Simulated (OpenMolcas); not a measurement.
**Pt³⁺ among point charges: CASSCF levels and susceptibility**

Aim: the splitting of the states of Pt³⁺ in the field of 8 point charges, its lowest levels with spin-orbit coupling and its magnetic susceptibility.

Method: state-averaged CASSCF, spin-orbit coupling by RASSI with atomic mean-field integrals. Code: OpenMolcas 26.06.

1 further run of the same task is left out (it didn't finish).

### 1 The system

- Species: Pt³⁺ (platinum, Z = 78, 75 electrons)
- Basis: ANO-RCC-VTZP [8s7p5d3f1g], 84 functions
- Scalar Hamiltonian: DKH2, point nucleus
- Inactive shells: 1s 2s 2p 3s 3p 3d 4s 4p 4d 4f 5s 5p
- Active space: 7 electrons in 5 orbitals (5d)
- Some configurations of this space: 5d⁷
- Orbitals: optimised for each spin and parity, averaged over all roots

The outer shells:

5d7
```
5d [↑↓][↑↓][↑ ][↑ ][↑ ]
```

The ion sits among 8 point charges of -1.2 e arranged as a cube (Oh), 1.67 Å from the ion. The active orbitals were held to one l.

The work runs as a chain of OpenMolcas steps in one folder; each step below is one input file. Labels, J, g values, rates, χT and fits are worked out afterwards by a script from the matrices that RASSI stores. The input lists half of the charges; inversion (Group=XYZ) makes the rest.

### 2 One- and two-electron integrals

a.inp reads:

```
&GATEWAY
Coord
1

Pt 0.0 0.0 0.0
Basis=ANO-RCC-VTZP
Group=XYZ
NoMove
AngMom=0.0 0.0 0.0
AMFI
XField
4 Angstrom 0
0.964175 0.964175 0.964175 -1.200000
0.964175 0.964175 -0.964175 -1.200000
0.964175 -0.964175 0.964175 -1.200000
0.964175 -0.964175 -0.964175 -1.200000
&SEWARD
```

The log of the run:

```text
Basis set label: PT.ANO-RCC...8S7P5D3F1G.

      Electronic valence basis set:
      ------------------
      Associated Effective Charge  78.000000 au
      Associated Actual Charge     78.000000 au
      Nuclear Model: Point charge

      Shell  nPrim  nBasis  Cartesian Spherical Contaminant
         s      24       8        X
         p      21       7        X
         d      15       5                 X
         f      11       3                 X
         g       4       1                 X
                  Relativistic Douglas-Kroll-Hess integrals:
                    - DKH order of Hamiltonian: 2
                    - DKH order of Properties : 0
                  Atomic mean-field integrals
```

### 3 Reference wave functions, quartets of even parity, 10 roots

a.inp reads:

```
&RASSCF
FileOrb=start.orb
Symmetry=1
Spin=4
nActEl=7 0 0
Inactive=15 19
Ras2=5 0
CIRoot=10 10 1
SDav=10
CIMx=300
Iter=120 100
PrWF=0.3
OrbListing=Nothing
MaxOrb=0
SupSym
1
25 4 5 6 7 8 10 11 12 13 14 16 17 18 19 20 24 25 26 27 28 29 30 31 32
33
0
>>> COPY $Project.JobIph JOB001
```

start.orb holds the contracted functions of the basis, ordered by shell, or the orbitals of the step before.

The log of the run, cut to the lines that bear on the results:

```text
[...]
      Number of active orbitals                  5
[...]
      Spin quantum number                      1.5
[...]
      Active orbitals                            5   0
[...]
      Number of CSFs                            10
      Number of root(s) required                10
[...]
      Convergence after  9 iterations
[...]
      Natural orbitals and occupation numbers for root  1
      sym 1:   1.000000   1.000000   2.000000   1.000000   2.000000
      Natural orbitals and occupation numbers for root  2
      sym 1:   1.011741   1.000000   1.011741   1.988259   1.988259
      Natural orbitals and occupation numbers for root  3
      sym 1:   1.965520   1.034480   1.965520   1.000000   1.034480
::    RASSCF root number  1 Total energy: -18403.21060375
::    RASSCF root number  2 Total energy: -18403.14506475
::    RASSCF root number  3 Total energy: -18403.14506475
[...]
::    RASSCF root number  7 Total energy: -18403.11080226
::    RASSCF root number  8 Total energy: -18403.05257481
::    RASSCF root number  9 Total energy: -18403.05257481
::    RASSCF root number 10 Total energy: -18403.05257481
```

### 4 CASSCF: doublets of even parity, 40 roots

a.inp reads:

```
&RASSCF
FileOrb=start.orb
Symmetry=1
Spin=2
nActEl=7 0 0
Inactive=15 19
Ras2=5 0
CIRoot=40 40 1
SDav=40
CIMx=300
Iter=120 100
PrWF=0.3
OrbListing=Nothing
MaxOrb=0
SupSym
1
25 4 5 6 7 8 10 11 12 13 14 16 17 18 19 20 24 25 26 27 28 29 30 31 32
33
0
>>> COPY $Project.JobIph JOB002
```

The log of the run, cut to the lines that bear on the results:

```text
[...]
      Number of active orbitals                  5
[...]
      Spin quantum number                      0.5
[...]
      Active orbitals                            5   0
[...]
      Number of CSFs                            40
      Number of root(s) required                40
[...]
      Convergence after  7 iterations
[...]
      Natural orbitals and occupation numbers for root  1
      sym 1:   1.989722   1.039089   1.962470   0.993230   1.015489
      Natural orbitals and occupation numbers for root  2
      sym 1:   1.962470   1.016383   1.989722   1.038642   0.992783
      Natural orbitals and occupation numbers for root  3
      sym 1:   1.970941   1.006650   1.983339   1.005440   1.033630
::    RASSCF root number  1 Total energy: -18403.12914278
::    RASSCF root number  2 Total energy: -18403.12914278
::    RASSCF root number  3 Total energy: -18403.12534245
[...]
::    RASSCF root number 27 Total energy: -18402.99921135
::    RASSCF root number 28 Total energy: -18402.98899083
::    RASSCF root number 29 Total energy: -18402.98899083
::    RASSCF root number 30 Total energy: -18402.98899083
```

### 5 State interaction with spin-orbit coupling

a.inp reads:

```
&RASSI
NrOfJobIphs=2 10 40
1 2 3 4 5 6 7 8 9 10
1 2 3 4 5 6 7 8 9 10 11 12 13 14 15 16 17 18 19 20 21 22 23 24 25 26 27
28 29 30 31 32 33 34 35 36 37 38 39 40
IphNames
JOB001
JOB002
EJob
SpinOrbit
DIPRint=1.0
SOCoupling=1000.0
Subsets=2
Property=9
'ANGMOM' 1 'ANGMOM' 2 'ANGMOM' 3 'MLTPL  1' 1 'MLTPL  1' 2 'MLTPL  1' 3
'AMFI' 1 'AMFI' 2 'AMFI' 3
SOProperty=3
'ANGMOM' 1 'ANGMOM' 2 'ANGMOM' 3
```

The log of the run:

```text
SPIN-FREE ENERGIES:
  (Shifted by EMIN (a.u.) =     -18403.2106037511)

 SF State       Relative EMIN(au)   Rel lowest level(eV)    D:o, cm**(-1)      L_eff

     1             0.0000000000        0.0000000000              0.0000         3.0
     2             0.0655390026        1.7834071142          14384.1484         3.0
     3             0.0655390026        1.7834071142          14384.1484         3.0
     4             0.0655390026        1.7834071142          14384.1484         3.0
    11             0.0814609682        2.2166658707          17878.6160         3.9
    12             0.0814609682        2.2166658707          17878.6160         3.9
    13             0.0852613019        2.3200782171          18712.6928         4.0
    14             0.0852613019        2.3200782171          18712.6928         4.0
    15             0.0852613019        2.3200782171          18712.6928         4.0
     5             0.0998014871        2.7157368129          21903.8946         2.5
     6             0.0998014871        2.7157368129          21903.8946         2.5
     7             0.0998014871        2.7157368129          21903.8946         2.5
    16             0.1166927721        3.1753720947          25611.1031         3.5
    17             0.1166927721        3.1753720947          25611.1031         3.5
    18             0.1166927721        3.1753720947          25611.1031         3.5
    19             0.1330317923        3.6199794842          29197.1036         4.0
    20             0.1412254649        3.8429406733          30995.4068         4.4
    21             0.1412254649        3.8429406733          30995.4068         4.4
    22             0.1412254649        3.8429406733          30995.4068         4.4
    23             0.1471660905        4.0045933322          32299.2235         4.2
    24             0.1471660905        4.0045933322          32299.2235         4.2
    25             0.1471660905        4.0045933322          32299.2235         4.2
    26             0.1574922127        4.2855814295          34565.5453         3.7
    27             0.1574922127        4.2855814295          34565.5453         3.7
    10             0.1580289370        4.3001864417          34683.3427         1.8
     8             0.1580289370        4.3001864417          34683.3427         1.8
     9             0.1580289370        4.3001864417          34683.3427         1.8
    28             0.1686770159        4.5899354308          37020.3259         3.2
    29             0.1686770159        4.5899354308          37020.3259         3.2
    30             0.1686770159        4.5899354308          37020.3259         3.2
    31             0.1984275199        5.3994878856          43549.8068         2.9
    32             0.1984275199        5.3994878856          43549.8068         2.9
    33             0.1984275199        5.3994878856          43549.8068         2.9
    34             0.2084189763        5.6713692644          45742.6780         4.7
    35             0.2084189763        5.6713692644          45742.6780         4.7
    36             0.2084189763        5.6713692644          45742.6780         4.7
    37             0.2113923994        5.7522802303          46395.2689         3.0
    38             0.2216129165        6.0303946684          48638.4132         3.4
    39             0.2216129165        6.0303946684          48638.4132         3.4
    40             0.2216129165        6.0303946684          48638.4132         3.4
Eigenvalues of complex Hamiltonian:
   -----------------------------------
  (Shifted by EMIN (a.u.) =     -18403.2106037511)

 SO State       Relative EMIN(au)   Rel lowest level(eV)    D:o, cm**(-1)     J-value

     1            -0.0195372058        0.0000000006              0.0000         3.0
     2            -0.0195372059        0.0000000000              0.0000         3.5
     3            -0.0195372059        0.0000000000              0.0000         3.5
     4            -0.0195372058        0.0000000006              0.0000         3.0
     5             0.0220879234        1.1326774697           9135.6599         3.2
     6             0.0220879233        1.1326774682           9135.6599         3.6
     7             0.0220879234        1.1326774697           9135.6599         3.2
     8             0.0220879233        1.1326774682           9135.6599         3.6
     9             0.0334964837        1.4431202117          11639.5495         3.4
    10             0.0334964837        1.4431202117          11639.5495         3.4
    11             0.0506185519        1.9090354220          15397.4091         2.4
    12             0.0506185519        1.9090354220          15397.4091         2.4
    13             0.0506185520        1.9090354236          15397.4091         2.4
    14             0.0506185520        1.9090354236          15397.4091         2.4
    15             0.0665017386        2.3412389501          18883.3656         2.5
    16             0.0665017386        2.3412389501          18883.3656         2.5
    17             0.0706254896        2.4534519315          19788.4244         2.9
    18             0.0706254896        2.4534519315          19788.4244         2.9
    19             0.0739852589        2.5448759112          20525.8085         2.1
    20             0.0739852589        2.5448759112          20525.8085         2.1
    21             0.0739852588        2.5448759100          20525.8085         2.4
    22             0.0739852588        2.5448759100          20525.8085         2.4
    23             0.0746537585        2.5630667110          20672.5272         2.4
    24             0.0746537585        2.5630667110          20672.5272         2.4
    25             0.0826213425        2.7798757179          22421.2097         3.1
    26             0.0826213425        2.7798757179          22421.2097         3.1
    27             0.0826213426        2.7798757196          22421.2098         3.4
    28             0.0826213426        2.7798757196          22421.2098         3.4
    29             0.0874218987        2.9105055062          23474.8100         2.7
    30             0.0874218987        2.9105055062          23474.8100         2.7
    31             0.0874218987        2.9105055073          23474.8100         2.9
    32             0.0874218987        2.9105055073          23474.8100         2.9
    33             0.0913942938        3.0185998840          24346.6500         3.3
    34             0.0913942938        3.0185998840          24346.6500         3.3
    35             0.1104375152        3.5367923360          28526.1540         2.3
    36             0.1104375152        3.5367923370          28526.1540         2.3
    37             0.1104375152        3.5367923370          28526.1540         2.3
    38             0.1104375152        3.5367923360          28526.1540         2.3
    39             0.1208122108        3.8191021856          30803.1365         2.8
    40             0.1208122108        3.8191021853          30803.1365         2.8
    41             0.1208122108        3.8191021856          30803.1365         2.8
Weights of the five most important spin-orbit-free states for each spin-orbit state.

 SO State  Total energy (au)           Spin-free states, spin, and weights
 -------------------------------------------------------------------------------------------------------
    1        -0.019537       1 1.5  0.8158    3 1.5  0.0556    4 1.5  0.0356   18 0.5  0.0228    2 1.5  0.0195
    2        -0.019537       1 1.5  0.8158    2 1.5  0.0544    4 1.5  0.0380   16 0.5  0.0241    3 1.5  0.0183
    3        -0.019537       1 1.5  0.8158    2 1.5  0.0544    4 1.5  0.0380   16 0.5  0.0241    3 1.5  0.0184
    4        -0.019537       1 1.5  0.8158    3 1.5  0.0554    4 1.5  0.0361   18 0.5  0.0229    2 1.5  0.0193
    5         0.022088       2 1.5  0.2023    4 1.5  0.1880   11 0.5  0.1466    3 1.5  0.1282    7 1.5  0.0641
    6         0.022088       3 1.5  0.2172    4 1.5  0.1578   12 0.5  0.1463    2 1.5  0.1435   11 0.5  0.0629
    7         0.022088       2 1.5  0.2029    4 1.5  0.1873   11 0.5  0.1467    3 1.5  0.1284    7 1.5  0.0640
    8         0.022088       3 1.5  0.2177    4 1.5  0.1582   12 0.5  0.1470    2 1.5  0.1426   11 0.5  0.0622
    9         0.033496       4 1.5  0.1249    3 1.5  0.1249    2 1.5  0.1249   13 0.5  0.0997   14 0.5  0.0997
   10         0.033496       4 1.5  0.1249    3 1.5  0.1249    2 1.5  0.1249   13 0.5  0.0997   14 0.5  0.0997
   11         0.050619       3 1.5  0.1940    4 1.5  0.1504   13 0.5  0.1240    2 1.5  0.0834   14 0.5  0.0774
   12         0.050619       3 1.5  0.1939    4 1.5  0.1505   13 0.5  0.1239    2 1.5  0.0834   14 0.5  0.0774
```

These steps took 15 s in all on 1 thread, shared host.

States without spin-orbit coupling:

```
state  degeneracy  E (cm-1)  free-ion L (%)
  4A2           1         0         F (100)
  4T2           3     14384         F (100)
   2E           2     17879          G (64)
  2T1           3     18713          G (43)
  4T1           3     21904          F (67)
  2T2           3     25611          D (46)
  2A1           1     29197         G (100)
  2T2           3     30995          G (53)
  2T1           3     32299          H (58)
   2E           2     34566          D (51)
  4T1           3     34683          P (67)
  2T1           3     37020          P (44)
  2T2           3     43550          D (51)
  2T1           3     45743          H (69)
  2A2           1     46395         F (100)
  2T2           3     48638          F (58)
   2E           2     53287          D (47)
  2T1           3     54719          F (77)
  2T2           3     71847          D (88)
   2E           2     71864          D (85)
```

With spin-orbit coupling:

```
E (cm-1)  Degeneracy  Label  2S+1               g
     0.0           4     Γ8     4                
    9136           4     Γ8     4                
   11640           2     Γ6     4  2.48 2.48 2.48
   15397           4     Γ8     4                
   18883           2     Γ7     4  2.23 2.23 2.23
   19788           2     Γ6     4  1.16 1.16 1.16
   20526           4     Γ8     4                
   20673           2     Γ7     4  0.69 0.69 0.69
   22421           4     Γ8     2                
   23475           4     Γ8     4                
   24347           2     Γ6     4  2.81 2.81 2.81
   28526           4     Γ8     4                
   30803           4     Γ8     2                
   32211           2     Γ7     2  3.01 3.01 3.01
   32469           4     Γ8     2                
   33500           4     Γ8     2                
   34109           2     Γ6     2  1.84 1.84 1.84
   35292           2     Γ7     2  0.01 0.01 0.01
   36261           2     Γ6     2  1.44 1.44 1.44
   36577           4     Γ8     2                
   37720           4     Γ8     2                
   39061           2     Γ7     4  1.15 1.15 1.15
   41114           2     Γ6     2  1.25 1.25 1.25
   44086           4     Γ8     2
```

Principal g values are given for doublets only; a zero marks a field direction without first-order Zeeman splitting.

Powder χT (cm³ K/mol): 3.14 at 2 K, 3.14 at 5 K, 3.15 at 10 K, 3.15 at 20 K, 3.15 at 50 K, 3.16 at 100 K, 3.17 at 150 K, 3.18 at 200 K, 3.18 at 250 K, 3.19 at 300 K.

A ligand-field fit to the states below 45000 cm-1 gives 10Dq = -13692 cm-1, B = 894 cm-1 and C = 3574 cm-1 (C/B = 4.00), with a deviation of 375 cm-1.

Orbitals of the lowest block (energies include the constant potential of the surroundings):

```
shell     space  energy (hartree)  mean occupation  ⟨r²⟩ (bohr²)
   1s  inactive        -2888.5613            2.000      0.000375
   2s  inactive         -511.9640            2.000       0.00612
   2p  inactive         -445.7300            6.000       0.00512
   3s  inactive         -121.4592            2.000        0.0398
   3p  inactive         -101.7107            6.000        0.0407
   3d  inactive          -79.2044           10.000        0.0340
   4s  inactive          -26.0988            2.000         0.195
   4p  inactive          -19.4703            6.000         0.220
   4d  inactive          -11.0425           10.000         0.253
   4f  inactive           -1.6825           14.000         0.317
   5s  inactive           -2.7081            2.000          1.04
   5p  inactive           -0.8451            6.000          1.36
   5d      RAS2                              7.000          2.72
```

### 6 Outcome

```
                                            quantity                            value
                                              method                           CASSCF
                              spin-free ground state  4A2, 1-fold in its orbital part
first state of the same spin within the active space                4T2 at 14400 cm⁻¹
                                        lowest level                        4-fold Γ8
                                          next level                      9135.7 cm⁻¹
                                         χT at 300 K                   3.19 cm³ K/mol
                           effective moment at 300 K                          5.05 μB
```

In words: The spin-free ground state (4A2) comes to 100 % from free-ion F terms and keeps the highest spin of the shell. χT at 300 K is 3.19, against 1.88 cm³ K/mol for the spin alone, so orbital moment adds to it. A ligand-field fit to the states below 45000 cm-1 gives 10Dq = -13692 cm-1, B = 894 cm-1 and C = 3574 cm-1 (C/B = 4.00), with a deviation of 375 cm-1. The field of point charges can differ much from that of real complexes. With metal d orbitals alone active, the gaps between spin states are rough; where two lie within a few thousand cm-1, their order is open. This is an electrostatic model: the charges have no orbitals.
